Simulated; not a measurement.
# SiMeF3 (CH3F3Si): a spread of methods and bases

How do the results and run time of SiMeF3 (CH3F3Si) respond when the settings are drawn wide?

Program: an electronic-structure code, Gaussian basis. Level of theory: the settings change from run to run. These are calculated values, not measurements.

## 1. The molecule

The structure was relaxed beforehand with PBE-D4/def2-SVP.

8 atoms, charge 0, spin multiplicity 1.

Atoms are counted from 1 here; the program's logs count them from 0.

Bond lengths: Si1–C2 1.844 Å, Si1–F6 1.620 Å, Si1–F7 1.620 Å, Si1–F8 1.620 Å, C2–H3 1.108 Å, C2–H4 1.108 Å, C2–H5 1.108 Å. Angles: C2–Si1–F6 111.8°, C2–Si1–F7 111.8°, C2–Si1–F8 111.8°, F6–Si1–F7 107.0°, F6–Si1–F8 107.0°, F7–Si1–F8 107.0°, Si1–C2–H3 110.5°, Si1–C2–H4 110.5°, Si1–C2–H5 110.5°, H3–C2–H4 108.4°, H3–C2–H5 108.4°, H4–C2–H5 108.4°.

## 2. wB97/aug-cc-pVDZ

Options: charge -1, multiplicity 2, restricted open-shell orbitals.

Input file in.yaml:

```yaml
crystal:
  periodic: [false, false, false]
  atoms:
    - {symbol: Si, position_ang: [-0.001779, 0.002683, -0.841948]}
    - {symbol: C, position_ang: [0.002134, -0.003203, 1.002474]}
    - {symbol: H, position_ang: [-1.033888, 0.031629, 1.393304]}
    - {symbol: H, position_ang: [0.552609, 0.875452, 1.392665]}
    - {symbol: H, position_ang: [0.490135, -0.920396, 1.387075]}
    - {symbol: F, position_ang: [1.500626, -0.034384, -1.447869]}
    - {symbol: F, position_ang: [-0.721139, 1.326344, -1.438753]}
    - {symbol: F, position_ang: [-0.788699, -1.278125, -1.446948]}
basis:
  gaussian: {orbitals: aug-cc-pVDZ}
total_charge: -1
magnetization: {spin_polarized: false, initial_magnetization: 1}
hamiltonian: {xc: {name: wB97}}
scf: {omitted_lower_state_checks: [starts]}
output: {forces: true}
```

Command:

```
$ dft run in.yaml --threads 4 --pin off --events-out ev --progress --plain --max-ram 3916MiB
```

What it wrote:

```text
Functional definition: wB97
  name "wB97"
  cite "Chai & Head-Gordon, J. Chem. Phys. 128, 084106 (2008) doi:10.1063/1.2834918"
  cite "Becke, J. Chem. Phys. 107, 8554 (1997) doi:10.1063/1.475007"
  parameter omega = 0.4/bohr
  parameter cx1 = 1.13116
  parameter cx2 = -2.74915
  parameter cx3 = 12.0900
  parameter cx4 = -5.71642
  parameter css1 = -2.55352
  parameter css2 = 11.8926
  parameter css3 = -26.9452
  parameter css4 = 17.0927
  parameter cos1 = 3.99051
  parameter cos2 = -17.0066
  parameter cos3 = 1.07292
  parameter cos4 = 8.88211
  # The coefficients of nought are those of the uniform gas.
  exchange = spin_sum(e_x_unif_sr(omega)*poly(b97_u_x, 1, cx1, cx2, cx3, cx4)) + exact_x_lr(omega)
  correlation = spin_sum(e_c_pw_same_spin*poly(b97_u_same, 1, css1, css2, css3, css4))
      + integral(e_c_pw_opposite_spin*poly(b97_u_opposite, 1, cos1, cos2, cos3, cos4))
these checks for a lower state are left out or cut short: starts
1309 factors; their error is unknown
615 factors; integrals over basis functions are off by at most 8.9e-6 eV
mean field evaluation 1: about -17115.4343 eV, gradient 3.3e1 eV
mean field evaluation 2: about -17117.3714 eV, gradient 2.1e1 eV
mean field evaluation 4: about -17118.6105 eV, gradient 1.4e0 eV
mean field evaluation 8: about -17118.6328 eV, gradient 1.2e-1 eV
mean field evaluation 16: about -17118.5732 eV, gradient 7.6e-4 eV
mean field -17118.57321143 eV, -629.0959621344 hartree, gradient 3.3e-5 eV, S^2 0.750000; 0 other end points of the search recorded, 0 dependent functions left out
the calculation of the forces begins
reference -17118.57321433 eV, -629.0959622410 hartree; 26, 25 occupied and 120, 121 virtual orbitals, 1309 factors
Total energy: -17118.57321433 eV, -629.0959622410 hartree
Atom 0 at    -0.001779     0.002683    -0.841948 Å, force     0.003544    -0.004932     1.538178 eV/Å
Atom 1 at     0.002134    -0.003203     1.002474 Å, force    -0.000048     0.000039    -0.008988 eV/Å
Atom 2 at    -1.033888     0.031629     1.393304 Å, force     0.243017    -0.009094    -0.074220 eV/Å
Atom 3 at     0.552609     0.875452     1.392665 Å, force    -0.129763    -0.205744    -0.074228 eV/Å
Atom 4 at     0.490135    -0.920396     1.387075 Å, force    -0.113714     0.215508    -0.072890 eV/Å
Atom 5 at     1.500626    -0.034384    -1.447869 Å, force     0.367473    -0.008737    -0.436658 eV/Å
Atom 6 at    -0.721139     1.326344    -1.438753 Å, force    -0.176487     0.325821    -0.434615 eV/Å
Atom 7 at    -0.788699    -1.278125    -1.446948 Å, force    -0.194022    -0.312861    -0.436578 eV/Å
Dipole moment:    -0.004829     0.007072    -2.211525 e Å
Checks for a lower state left out: starts
```

It took 23 s on 4 threads of Arm Neoverse V2, shared host.

Largest force 1.538 eV/Å.

## 3. RPA/def2-mTZVP

Set apart from the defaults: atoms shaken by 0.03 Å, finite nuclei, correlated electrons set to all.

Input file in.yaml:

```yaml
crystal:
  periodic: [false, false, false]
  atoms:
    - {symbol: Si, position_ang: [-0.010136, -0.019932, -0.785574]}
    - {symbol: C, position_ang: [-0.008340, -0.046218, 1.022582]}
    - {symbol: H, position_ang: [-0.952314, -0.037103, 1.427591]}
    - {symbol: H, position_ang: [0.663895, 0.859522, 1.391313]}
    - {symbol: H, position_ang: [0.517882, -0.941634, 1.427776]}
    - {symbol: F, position_ang: [1.524792, -0.007796, -1.469368]}
    - {symbol: F, position_ang: [-0.723117, 1.338246, -1.424660]}
    - {symbol: F, position_ang: [-0.803357, -1.343808, -1.496579]}
basis:
  gaussian: {orbitals: def2-mTZVP, nuclear_model: gaussian}
hamiltonian: {xc: {name: HF}}
correlation: {method: rpa, electrons: all}
```

The command is unchanged.

What it wrote:

```text
Functional definition: HF
  name "HF"
  cite "Fock, Z. Phys. 61, 126 (1930) doi:10.1007/BF01340294"
  parent pbe
  exchange = exact_x
  correlation = 0
903 factors; integrals over basis functions are off by at most 1.1e-3 eV
mean field evaluation 1: about -17063.2848 eV, gradient 4.6e1 eV
mean field evaluation 2: about -17063.3366 eV, gradient 4.6e1 eV
mean field evaluation 4: about -17066.9320 eV, gradient 2.9e0 eV
mean field evaluation 8: about -17066.9630 eV, gradient 2.0e-1 eV
mean field -17066.96317497 eV, -627.1993282771 hartree, gradient 5.2e-6 eV, S^2 0.000000; 0 other end points of the search recorded, 0 dependent functions left out
reference -17066.96317497 eV, -627.1993282771 hartree; 25, 25 occupied and 82, 82 virtual orbitals, 903 factors
Total energy: -17095.43507687 eV, -628.2456513728 hartree
```

Wall time 0.8 s (4 threads of Arm Neoverse V2, shared host).

## 4. r2SCANh/cc-pVTZ-DK

Options: atoms shaken by 0.15 Å, D3(BJ) dispersion.

Input file in.yaml:

```yaml
crystal:
  periodic: [false, false, false]
  atoms:
    - {symbol: Si, position_ang: [0.189883, -0.045719, -0.709269]}
    - {symbol: C, position_ang: [0.005644, -0.163465, 0.878658]}
    - {symbol: H, position_ang: [-1.052307, -0.042033, 1.344358]}
    - {symbol: H, position_ang: [0.705031, 0.824687, 1.521314]}
    - {symbol: H, position_ang: [0.365263, -1.144792, 1.265744]}
    - {symbol: F, position_ang: [1.193234, -0.035929, -1.518423]}
    - {symbol: F, position_ang: [-0.779481, 1.426484, -1.622921]}
    - {symbol: F, position_ang: [-0.666843, -1.418171, -1.600250]}
basis:
  gaussian: {orbitals: cc-pVTZ-DK}
hamiltonian: {xc: {name: r2SCANh}, dispersion: d3bj}
scf: {omitted_lower_state_checks: [starts]}
output: {forces: true}
```

Same command.

What it wrote:

```text
Warning: the engine holds no damping parameters fitted to this dispersion correction and functional, so the run takes those fitted to r2scanh beside the three-body term, which d3bj leaves out (hamiltonian.dispersion, under Limitations)
Functional definition: r2SCANh
  name "r2SCANh"
  cite "Bursch, Neugebauer, Ehlert & Grimme, J. Chem. Phys. 156, 134105 (2022) doi:10.1063/5.0086040"
  cite "Furness, Kaplan, Ning, Perdew & Sun, J. Phys. Chem. Lett. 11, 8208 (2020) doi:10.1021/acs.jpclett.0c02405"
  cite "Furness, Kaplan, Ning, Perdew & Sun, J. Phys. Chem. Lett. 11, 9248 (2020) doi:10.1021/acs.jpclett.0c03077"
  parent r2scan
  parameter a = 0.1
  parameter k0 = 0.174
  parameter k1 = 0.065
  parameter a1 = 4.9479
  exchange = (1 - a)*r2scan_x(k0 = k0, k1 = k1, a1 = a1) + a*exact_x
  correlation = r2scan_c
these checks for a lower state are left out or cut short: starts
1052 factors; their error is unknown
mean field evaluation 1: about -17126.8984 eV, gradient 7.4e1 eV
mean field evaluation 2: about -17116.7654 eV, gradient 1.1e2 eV
mean field evaluation 4: about -17135.9196 eV, gradient 3.9e0 eV
mean field evaluation 8: about -17135.9485 eV, gradient 1.6e-1 eV
mean field evaluation 16: about -17135.9205 eV, gradient 6.9e-4 eV
mean field -17135.92048243 eV, -629.7334625854 hartree, gradient 1.7e-5 eV, S^2 0.000000; 0 other end points of the search recorded, 0 dependent functions left out
the calculation of the forces begins
reference -17135.92049134 eV, -629.7334629127 hartree; 25, 25 occupied and 171, 171 virtual orbitals, 1052 factors
Total energy: -17135.95682258 eV, -629.7347980611 hartree
Relativity: scalar
Atom 0 at     0.189883    -0.045719    -0.709269 Å, force   -25.112117     0.365165     1.942585 eV/Å
Atom 1 at     0.005644    -0.163465     0.878658 Å, force    -0.043336     2.072686    10.889587 eV/Å
Atom 2 at    -1.052307    -0.042033     1.344358 Å, force     1.798704    -0.101414    -1.267640 eV/Å
Atom 3 at     0.705031     0.824687     1.521314 Å, force    -2.037501    -3.207954    -2.050605 eV/Å
Atom 4 at     0.365263    -1.144792     1.265744 Å, force     0.021044     0.764743    -0.169200 eV/Å
Atom 5 at     1.193234    -0.035929    -1.518423 Å, force    21.858558     0.592713   -15.002314 eV/Å
Atom 6 at    -0.779481     1.426484    -1.622921 Å, force     2.105238    -3.173593     2.903868 eV/Å
Atom 7 at    -0.666843    -1.418171    -1.600250 Å, force     1.409409     2.687656     2.753719 eV/Å
Dipole moment:     0.602178    -0.106606     1.183096 e Å
Checks for a lower state left out: starts
```

Wall time 3.9 s (4 threads of Arm Neoverse V2, shared host).

Largest force 26.518 eV/Å, dipole 6.40 D.

## 5. wPBEh/aug-cc-pVDZ

Options: charge +1, multiplicity 2, atoms shaken by 0.15 Å.

Input file in.yaml:

```yaml
crystal:
  periodic: [false, false, false]
  atoms:
    - {symbol: Si, position_ang: [0.079263, -0.036886, -0.579457]}
    - {symbol: C, position_ang: [-0.205699, -0.040714, 0.976642]}
    - {symbol: H, position_ang: [-0.894314, -0.108491, 1.410185]}
    - {symbol: H, position_ang: [0.714880, 0.964539, 1.351331]}
    - {symbol: H, position_ang: [0.418190, -0.972177, 1.322984]}
    - {symbol: F, position_ang: [1.381218, 0.109975, -1.421154]}
    - {symbol: F, position_ang: [-0.809295, 1.275315, -1.364333]}
    - {symbol: F, position_ang: [-0.887485, -1.331309, -1.694325]}
basis:
  gaussian: {orbitals: aug-cc-pVDZ}
total_charge: 1
magnetization: {spin_polarized: true, initial_magnetization: 1}
hamiltonian: {xc: {name: wPBEh}}
scf: {omitted_lower_state_checks: [starts]}
output: {forces: true}
```

Same command.

What it wrote:

```text
Functional definition: wPBEh
  name "wPBEh"
  cite "Heyd, Scuseria & Ernzerhof, J. Chem. Phys. 118, 8207 (2003) doi:10.1063/1.1564060"
  cite "Krukau, Vydrov, Izmaylov & Scuseria, J. Chem. Phys. 125, 224106 (2006) doi:10.1063/1.2404663"
  cite "Heyd & Scuseria, J. Chem. Phys. 120, 7274 (2004) doi:10.1063/1.1668634"
  cite "Ernzerhof & Perdew, J. Chem. Phys. 109, 3313 (1998) doi:10.1063/1.476928"
  cite "Perdew, Burke & Ernzerhof, Phys. Rev. Lett. 77, 3865 (1996) doi:10.1103/PhysRevLett.77.3865"
  parent pbe
  parameter a = 0.25
  parameter omega = 0.11/bohr
  exchange = wpbe_x - a*pbe_x_sr(omega) + a*exact_x_sr(omega)
  correlation = pbe_c
these checks for a lower state are left out or cut short: starts
1396 factors; integrals over basis functions are off by at most 7.4e-4 eV
178 factors; integrals over basis functions are off by at most 4.9e-7 eV
mean field evaluation 1: about -17074.4820 eV, gradient 6.5e1 eV
mean field evaluation 2: about -17037.1086 eV, gradient 1.2e2 eV
mean field evaluation 4: about -17089.8499 eV, gradient 1.1e1 eV
mean field evaluation 8: about -17090.6212 eV, gradient 2.0e0 eV
mean field evaluation 16: about -17090.7496 eV, gradient 4.7e-1 eV
mean field evaluation 32: about -17090.7646 eV, gradient 6.1e-3 eV
mean field -17090.76457557 eV, -628.0740136158 hartree, gradient 1.0e-5 eV, S^2 0.760095; 0 other end points of the search recorded, 0 dependent functions left out
the calculation of the forces begins
reference -17090.76463856 eV, -628.0740159309 hartree; 25, 24 occupied and 121, 122 virtual orbitals, 1396 factors
Total energy: -17090.76463856 eV, -628.0740159309 hartree
Atom 0 at     0.079263    -0.036886    -0.579457 Å, force    -1.803399     1.895147    -9.511131 eV/Å
Atom 1 at    -0.205699    -0.040714     0.976642 Å, force    22.551069     1.568249    -2.753749 eV/Å
Atom 2 at    -0.894314    -0.108491     1.410185 Å, force   -19.527341    -0.950451    11.893348 eV/Å
Atom 3 at     0.714880     0.964539     1.351331 Å, force    -3.029526    -2.825799    -0.953814 eV/Å
Atom 4 at     0.418190    -0.972177     1.322984 Å, force    -0.590004     1.253873    -0.230334 eV/Å
Atom 5 at     1.381218     0.109975    -1.421154 Å, force     1.190610    -0.572199     0.001549 eV/Å
Atom 6 at    -0.809295     1.275315    -1.364333 Å, force     0.428036    -2.082118     0.489796 eV/Å
Atom 7 at    -0.887485    -1.331309    -1.694325 Å, force     0.780554     1.713300     1.064336 eV/Å
Dipole moment:     0.081791    -0.261261     1.001091 e Å
Checks for a lower state left out: starts
```

It took 9.5 s on 4 threads of Arm Neoverse V2, shared host.

Largest force 22.884 eV/Å, ⟨S²⟩ 0.760.

## 6. The runs in one table

| level | charge | multiplicity | geometry | functions | energy (eV) | time |
| --- | --- | --- | --- | --- | --- | --- |
| wB97/aug-cc-pVDZ | -1 | 2 | relaxed | 146 | -17118.573 | 23 s |
| RPA/def2-mTZVP | 0 | 1 | shaken | 107 | -17095.435 | 0.8 s |
| r2SCANh/cc-pVTZ-DK | 0 | 1 | shaken | 196 | -17135.957 | 3.9 s |
| wPBEh/aug-cc-pVDZ | 1 | 2 | shaken | 146 | -17090.765 | 9.5 s |

## 7. Outcome

| quantity | value |
| --- | --- |
| runs | 4 |
| quickest | RPA/def2-mTZVP, 0.8 s |
| slowest | wB97/aug-cc-pVDZ, 23 s |

What this shows: The runs differ in state or geometry as well as level, so their energies can't be set against each other. Run time spans a factor of 29, from RPA/def2-mTZVP to wB97/aug-cc-pVDZ. The jobs differ in tasks and options as well as level.
